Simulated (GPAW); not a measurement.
The system is Cu3O2.

```xyz
5
Lattice="-2.0230 2.0230 3.6736 2.0230 -2.0230 3.6736 2.0230 2.0230 -3.6736" Properties=species:S:1:pos:R:3 pbc="T T T"
Cu    0.0000    0.0000    0.0000
Cu    0.0000    2.0230    1.8368
Cu    2.0230    0.0000    1.8368
O     0.0000    2.0230    0.0000
O     2.0230    0.0000    0.0000
```

The cell comes from a database or a generator and needn't be the stable form of this composition.

Program: GPAW 26.7.0. Alike in all runs: no spin polarisation; cell as given; cutoff (eV) 800; smearing fermi-dirac 0.05 eV.

**Question.** Order these runs on this cell by their pressure, lowest first.
A. level PBE; potentials or basis GPAW PAW data sets (gpaw-data 1.2.1), pw; k mesh 9 × 9 × 9; mesh quality not flagged
B. level LDA; potentials or basis the program's PAW data sets (release 1.2.1) made for this functional, pw; k mesh 6 × 6 × 6; band path GXYSGZS1NPY1Z,XP; band points 80; mesh quality coarse
C. level PBEsol; potentials or basis PAW data sets generated in the run's folder for this functional, pw; k mesh 6 × 6 × 6; band path GXYSGZS1NPY1Z,XP; band points 80; mesh quality coarse

**Answer.** B (-10.4 GPa), C (-3.8 GPa), A (2.7 GPa).

Caveats: some runs use coarse meshes; an odd number of electrons without spin polarisation forces a metal; a magnetic or distorted state may lie lower; the run has no spin polarisation.

Not every run made on this cell is shown here.

Wall time of the runs with 5 atoms in the input: PBE single point, 2.6 min on one thread of AMD EPYC 7B13 (Zen 3); LDA band structure, 7.1 min on one thread of Intel Xeon at 2.5 GHz (Skylake/Cascade Lake); PBEsol band structure, 7.6 min on one thread of Intel Xeon at 2.5 GHz (Skylake/Cascade Lake). This isn't a like-for-like benchmark. The hosts were shared, so the times are rough.
